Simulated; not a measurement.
What does this script print? It uses the program's Python interface.

The script, `liga3.py`:
```python
# -*- coding: utf-8 -*-
"""What the engine would do for LiGa3, without solving."""

import logging
import sys
import warnings

import dft

logging.basicConfig(stream=sys.stdout, format="%(levelname)s %(message)s")
logger = logging.getLogger("run")
logger.setLevel(logging.INFO)

XC = "r2SCAN"
KSPACING = 0.32
SMEARING_WIDTH = 0.15
TOLERANCE = 1e-07

warnings.simplefilter("ignore", dft.DeckWarning)

liga3 = (
    dft.Lattice.from_parameters(4.071548, 4.071548, 4.071548, alpha=90.0, beta=90.0, gamma=90.0)
    .atom("Li", (0.0, 0.0, 0.0))
    .atom("Ga", (0.5, 0.0, 0.5))
    .atom("Ga", (0.0, 0.5, 0.5))
    .atom("Ga", (0.5, 0.5, 0.0))
)

base = (
    liga3.calculation()
    .functional(XC)
    .basis(39 * dft.Ry)
    .kpoints(spacing=KSPACING)
    .occupations(dft.OccupationsMethod.FERMI_DIRAC, width=SMEARING_WIDTH)
    .scf(tolerance=TOLERANCE)
)
session = base.session()
print("features:", ", ".join(session.active_features))
print("SCF threshold (eV):", session.dr2_threshold)
planned = session.plan(dry_run=True)
told = planned.describe()
for name in ("ecut_ev", "ecutrho_ev", "n_bands", "nominal_top_band", "n_pw_range", "fft_dense", "fft_smooth", "n_sym_ops", "cell_volume_ang3"):
    logger.info(f"{name:18s} {told[name]}")
for notice in planned.prep()["deck_notices"]:
    print("resolved:", notice["kind"])
```

Output of `python liga3.py`:
```text
features: FinerXcGrid, AnyPaw, Paw, Mgga, R2scan, FractionalOccupations
SCF threshold (eV): 1e-07
INFO ecut_ev            530.622031796766
INFO ecutrho_ev         2122.488127187064
INFO n_bands            26
INFO nominal_top_band   21
INFO n_pw_range         [1863, 1887]
INFO fft_dense          [32, 32, 32]
INFO fft_smooth         [32, 32, 32]
INFO n_sym_ops          48
INFO cell_volume_ang3   67.49609965818132
resolved: cutoff_auto_derived
resolved: n_bands_auto_derived
resolved: mixing_algorithm_auto_resolved
resolved: check_enabled
```

The structure comes from a database and needn't be a stable phase.

(A comment or docstring line of the script was reworded after the run, the code is as it ran.)

Run time: the run behind this (4 atoms in its input) took 0.7 s on one thread of Arm Neoverse V2. The host was shared, so the time is rough. The program was a development build.
